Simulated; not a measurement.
**CH₉InSi₂: one molecule under many settings**

How do the results and run time of CH₉InSi₂ respond when the settings are drawn wide?

The runs use an electronic-structure code, Gaussian basis; the settings change from run to run.

1 further run of the same task is left out (for a known fault of the program). Runs told in other sessions of the task aren't counted.

## Step 1: The molecule

An earlier PBE0-D4 in a triple-zeta def2 set relaxation fixed the geometry. In takes a core potential in def2 sets; no spin-orbit term is included.

SMILES `[SiH3][CH2][InH][SiH3]`, 13 atoms, charge 0, spin multiplicity 1.

Atoms are counted from 1 here; the program's logs count them from 0.

Bond lengths: Si1–C2 1.859 Å, Si1–H5 1.491 Å, Si1–H6 1.490 Å, Si1–H7 1.492 Å, C2–In3 2.167 Å, C2–H8 1.093 Å, C2–H9 1.094 Å, In3–Si4 2.575 Å, In3–H10 1.731 Å, Si4–H11 1.490 Å, Si4–H12 1.491 Å, Si4–H13 1.489 Å. Angles: C2–Si1–H5 110.0°, C2–Si1–H6 113.5°, C2–Si1–H7 110.5°, H5–Si1–H6 107.8°, H5–Si1–H7 107.2°, H6–Si1–H7 107.6°, Si1–C2–In3 111.8°, Si1–C2–H8 110.5°, Si1–C2–H9 108.9°, In3–C2–H8 109.0°, In3–C2–H9 107.9°, H8–C2–H9 108.7°, C2–In3–Si4 119.2°, C2–In3–H10 117.7°, Si4–In3–H10 123.0°, In3–Si4–H11 111.8°, In3–Si4–H12 109.8°, In3–Si4–H13 112.1° and more.

## Step 2: wB97X-V/def2-SVP

Options: relativity set to scalar.

in.yaml reads:

```yaml
crystal:
  periodic: [false, false, false]
  atoms:
    - {symbol: Si, position_ang: [-0.970630, 1.946276, -0.477780]}
    - {symbol: C, position_ang: [-0.151543, 1.189141, 1.009919]}
    - {symbol: In, position_ang: [1.268018, -0.349463, 0.450488]}
    - {symbol: Si, position_ang: [0.394771, -2.634197, -0.355543]}
    - {symbol: H, position_ang: [-1.702319, 0.898764, -1.246019]}
    - {symbol: H, position_ang: [-1.941498, 3.023997, -0.136106]}
    - {symbol: H, position_ang: [0.050239, 2.533455, -1.393225]}
    - {symbol: H, position_ang: [0.365927, 1.954800, 1.592980]}
    - {symbol: H, position_ang: [-0.917559, 0.726421, 1.639633]}
    - {symbol: H, position_ang: [2.952109, 0.040471, 0.533009]}
    - {symbol: H, position_ang: [1.158082, -3.763172, 0.247170]}
    - {symbol: H, position_ang: [0.539315, -2.736440, -1.836191]}
    - {symbol: H, position_ang: [-1.044911, -2.830063, -0.028325]}
basis:
  gaussian: {orbitals: def2-SVP}
hamiltonian: {xc: {name: wB97X-V}, pseudopotentials: {relativity: scalar}}
```

On the command line:

```console
$ dft run in.yaml --threads 4 --pin off --events-out ev --progress --plain --max-ram 10444MiB
```

What it wrote:

```text
Functional definition: wB97X-V
  name "wB97X-V"
  cite "Mardirossian & Head-Gordon, Phys. Chem. Chem. Phys. 16, 9904 (2014) doi:10.1039/C3CP54374A"
  cite "Becke, J. Chem. Phys. 107, 8554 (1997) doi:10.1063/1.475007"
  cite "Vydrov & Van Voorhis, J. Chem. Phys. 133, 244103 (2010) doi:10.1063/1.3521275"
  parameter omega = 0.3/bohr
  parameter cx = 0.167
  parameter cx1 = 0.603
  parameter cx2 = 1.194
  parameter css0 = 0.556
  parameter css1 = -0.257
  parameter cos0 = 1.219
  parameter cos1 = -1.850
  parameter b = 6.0
  parameter c = 0.01
  exchange = spin_sum(e_x_unif_sr(omega)*poly(b97_u_x, 1 - cx, cx1, cx2)) + cx*exact_x_sr(omega) + exact_x_lr(omega)
  correlation = spin_sum(e_c_pw_same_spin*poly(b97_u_same, css0, css1))
      + integral(e_c_pw_opposite_spin*poly(b97_u_opposite, cos0, cos1)) + vv10(b, c)
1282 factors; integrals over basis functions are off by at most 1.1e-3 eV
437 factors; integrals over basis functions are off by at most 7.2e-6 eV
mean field evaluation 1: about -22129.8391 eV, gradient 3.4e1 eV
mean field evaluation 2: about -22130.8509 eV, gradient 2.8e1 eV
mean field evaluation 4: about -22132.8938 eV, gradient 6.4e-1 eV
mean field evaluation 8: about -22132.9446 eV, gradient 3.5e-2 eV
mean field evaluation 16: about -22132.9446 eV, gradient 5.6e-5 eV
mean field -22132.94461277 eV, -813.3707122705 hartree, gradient 5.6e-5 eV, S^2 0.000000; 0 other end points of the search recorded, 0 dependent functions left out
reference -22132.94461016 eV, -813.3707121747 hartree; 32, 32 occupied and 89, 89 virtual orbitals, 1282 factors
Total energy: -22132.94461016 eV, -813.3707121747 hartree
Relativity: scalar
```

It took 4.8 s on 4 threads of Intel Xeon Platinum 8488C, shared host.

## Step 3: HF/def2-mTZVP

This run has unrestricted orbitals.

in.yaml, as its differences from that of step 2:

```diff
@@ -17,3 +17,5 @@
 basis:
-  gaussian: {orbitals: def2-SVP}
-hamiltonian: {xc: {name: wB97X-V}, pseudopotentials: {relativity: scalar}}
+  gaussian: {orbitals: def2-mTZVP}
+magnetization: {spin_polarized: true, initial_magnetization: 0}
+hamiltonian: {xc: {name: HF}}
+output: {forces: true}
```

Same command.

What it wrote, shortened:

```text
Functional definition: HF
  name "HF"
  cite "Fock, Z. Phys. 61, 126 (1930) doi:10.1007/BF01340294"
  parent pbe
[...]
1303 factors; integrals over basis functions are off by at most 9.5e-4 eV
[...]
mean field -22045.60206145 eV, -810.1609327123 hartree, gradient 2.4e-5 eV, S^2 0.000000; 0 other end points of the search recorded, 0 dependent functions left out
[...]
reference -22045.60206145 eV, -810.1609327123 hartree; 32, 32 occupied and 94, 94 virtual orbitals, 1303 factors
Total energy: -22045.60206145 eV, -810.1609327123 hartree
Atom 0 at    -0.970630     1.946276    -0.477780 Å, force    -0.269727     0.292518    -0.224454 eV/Å
Atom 1 at    -0.151543     1.189141     1.009919 Å, force    -0.112651     0.147737     0.328124 eV/Å
Atom 2 at     1.268018    -0.349463     0.450488 Å, force     0.169073     0.045858     0.098756 eV/Å
Atom 3 at     0.394771    -2.634197    -0.355543 Å, force    -0.125365    -0.531491    -0.204560 eV/Å
Atom 4 at    -1.702319     0.898764    -1.246019 Å, force     0.099043     0.147266     0.093131 eV/Å
Atom 5 at    -1.941498     3.023997    -0.136106 Å, force     0.136445    -0.158460    -0.080601 eV/Å
Atom 6 at     0.050239     2.533455    -1.393225 Å, force    -0.135077    -0.085200     0.112345 eV/Å
Atom 7 at     0.365927     1.954800     1.592980 Å, force    -0.219379    -0.213610    -0.099515 eV/Å
Atom 8 at    -0.917559     0.726421     1.639633 Å, force     0.219363     0.202105    -0.093962 eV/Å
Atom 9 at     2.952109     0.040471     0.533009 Å, force     0.203547     0.020228     0.005268 eV/Å
Atom 10 at     1.158082    -3.763172     0.247170 Å, force    -0.121219     0.131702    -0.086270 eV/Å
Atom 11 at     0.539315    -2.736440    -1.836191 Å, force    -0.035409    -0.012628     0.193973 eV/Å
Atom 12 at    -1.044911    -2.830063    -0.028325 Å, force     0.191356     0.013977    -0.042235 eV/Å
Dipole moment:     0.043613     0.000673     0.236607 e Å
```

It took 2.3 s on 4 threads of Intel Xeon Platinum 8488C, shared host.

Largest force 0.583 eV/Å, dipole 1.16 D, ⟨S²⟩ 0.000.

## Step 4: B3LYP/def2-mTZVPP

Options: atoms shaken by 0.03 Å, D3(BJ) with three-body dispersion, the search for lower states set to full.

in.yaml reads:

```yaml
crystal:
  periodic: [false, false, false]
  atoms:
    - {symbol: Si, position_ang: [-0.979684, 1.915455, -0.520680]}
    - {symbol: C, position_ang: [-0.168259, 1.195298, 0.978435]}
    - {symbol: In, position_ang: [1.253040, -0.322326, 0.457185]}
    - {symbol: Si, position_ang: [0.458367, -2.622143, -0.375167]}
    - {symbol: H, position_ang: [-1.691003, 0.900527, -1.274134]}
    - {symbol: H, position_ang: [-1.985938, 2.982726, -0.136149]}
    - {symbol: H, position_ang: [0.020099, 2.491097, -1.367960]}
    - {symbol: H, position_ang: [0.364031, 1.952605, 1.581312]}
    - {symbol: H, position_ang: [-0.896406, 0.725959, 1.627536]}
    - {symbol: H, position_ang: [2.955761, 0.062786, 0.535120]}
    - {symbol: H, position_ang: [1.213249, -3.747144, 0.230751]}
    - {symbol: H, position_ang: [0.584106, -2.729206, -1.833605]}
    - {symbol: H, position_ang: [-1.040912, -2.776825, -0.023573]}
basis:
  gaussian: {orbitals: def2-mTZVPP}
hamiltonian: {xc: {name: B3LYP}, dispersion: d3bjatm}
scf: {lower_state_search: full}
output: {forces: true}
```

Launched as before.

What it wrote, shortened:

```text
Functional definition: B3LYP
  name "B3LYP"
  cite "Stephens, Devlin, Chabalowski & Frisch, J. Phys. Chem. 98, 11623 (1994) doi:10.1021/j100096a001"
  cite "Becke, Phys. Rev. A 38, 3098 (1988) doi:10.1103/PhysRevA.38.3098"
  cite "Lee, Yang & Parr, Phys. Rev. B 37, 785 (1988) doi:10.1103/PhysRevB.37.785"
  cite "Vosko, Wilk & Nusair, Can. J. Phys. 58, 1200 (1980) doi:10.1139/p80-159"
[...]
1553 factors; integrals over basis functions are off by at most 7.8e-4 eV
[...]
mean field -22116.02334520 eV, -812.7488671569 hartree, gradient 2.2e-5 eV, S^2 0.000000; 0 other end points of the search recorded, 0 dependent functions left out
[...]
reference -22116.02371655 eV, -812.7488808039 hartree; 32, 32 occupied and 122, 122 virtual orbitals, 1553 factors
Total energy: -22116.57164325 eV, -812.7690167388 hartree
[...]
Atom 3 at     0.458367    -2.622143    -0.375167 Å, force    -1.061233    -0.110022     0.510773 eV/Å
Atom 4 at    -1.691003     0.900527    -1.274134 Å, force    -0.269957    -0.491875    -0.322251 eV/Å
Atom 5 at    -1.985938     2.982726    -0.136149 Å, force     0.337748    -0.296969    -0.231578 eV/Å
Atom 6 at     0.020099     2.491097    -1.367960 Å, force     0.683490     0.464029    -0.682245 eV/Å
Atom 7 at     0.364031     1.952605     1.581312 Å, force    -0.230193    -0.142169    -0.332447 eV/Å
Atom 8 at    -0.896406     0.725959     1.627536 Å, force    -0.356012    -0.130210     0.157259 eV/Å
Atom 9 at     2.955761     0.062786     0.535120 Å, force    -0.053196     0.014661     0.027855 eV/Å
Atom 10 at     1.213249    -3.747144     0.230751 Å, force    -0.039230    -0.011146     0.009565 eV/Å
Atom 11 at     0.584106    -2.729206    -1.833605 Å, force     0.024222    -0.024951    -0.314101 eV/Å
Atom 12 at    -1.040912    -2.776825    -0.023573 Å, force     0.934125    -0.024743    -0.238655 eV/Å
Dipole moment:     0.026335     0.014788     0.184709 e Å
```

Run time: 3.1 s. Hardware: 4 threads of Intel Xeon Platinum 8488C, shared host.

Largest force 1.540 eV/Å, dipole 0.90 D.

## Step 5: CAM-B3LYP/def2-SVP

Set apart from the defaults: relativity set to none, high accuracy, the search for lower states set to light.

in.yaml reads:

```yaml
crystal:
  periodic: [false, false, false]
  atoms:
    - {symbol: Si, position_ang: [-0.970630, 1.946276, -0.477780]}
    - {symbol: C, position_ang: [-0.151543, 1.189141, 1.009919]}
    - {symbol: In, position_ang: [1.268018, -0.349463, 0.450488]}
    - {symbol: Si, position_ang: [0.394771, -2.634197, -0.355543]}
    - {symbol: H, position_ang: [-1.702319, 0.898764, -1.246019]}
    - {symbol: H, position_ang: [-1.941498, 3.023997, -0.136106]}
    - {symbol: H, position_ang: [0.050239, 2.533455, -1.393225]}
    - {symbol: H, position_ang: [0.365927, 1.954800, 1.592980]}
    - {symbol: H, position_ang: [-0.917559, 0.726421, 1.639633]}
    - {symbol: H, position_ang: [2.952109, 0.040471, 0.533009]}
    - {symbol: H, position_ang: [1.158082, -3.763172, 0.247170]}
    - {symbol: H, position_ang: [0.539315, -2.736440, -1.836191]}
    - {symbol: H, position_ang: [-1.044911, -2.830063, -0.028325]}
basis:
  gaussian: {orbitals: def2-SVP}
hamiltonian: {xc: {name: CAM-B3LYP}, pseudopotentials: {relativity: none}}
accuracy: high
scf: {lower_state_search: light}
```

Same command.

What it wrote, shortened:

```text
Functional definition: CAM-B3LYP
  name "CAM-B3LYP"
  cite "Yanai, Tew & Handy, Chem. Phys. Lett. 393, 51 (2004) doi:10.1016/j.cplett.2004.06.011"
  cite "Iikura, Tsuneda, Yanai & Hirao, J. Chem. Phys. 115, 3540 (2001) doi:10.1063/1.1383587"
  cite "Becke, Phys. Rev. A 38, 3098 (1988) doi:10.1103/PhysRevA.38.3098"
  cite "Lee, Yang & Parr, Phys. Rev. B 37, 785 (1988) doi:10.1103/PhysRevB.37.785"
  cite "Vosko, Wilk & Nusair, Can. J. Phys. 58, 1200 (1980) doi:10.1139/p80-159"
[...]
  # Exact exchange under (alpha + beta erf(omega r))/r, Becke's under what is left of 1/r.
[...]
2882 factors; integrals over basis functions are off by at most 7.5e-9 eV
639 factors; integrals over basis functions are off by at most 2.4e-9 eV
[...]
mean field -22104.98983034 eV, -812.3433929649 hartree, gradient 2.2e-8 eV, S^2 0.000000; 0 other end points of the search recorded, 0 dependent functions left out
reference -22104.98985684 eV, -812.3433939385 hartree; 32, 32 occupied and 89, 89 virtual orbitals, 2882 factors
Total energy: -22104.98985684 eV, -812.3433939385 hartree
```

It took 5.5 s on 4 threads of Intel Xeon Platinum 8488C, shared host; peak memory 0.75 GiB.

[end of part 1 of 2]
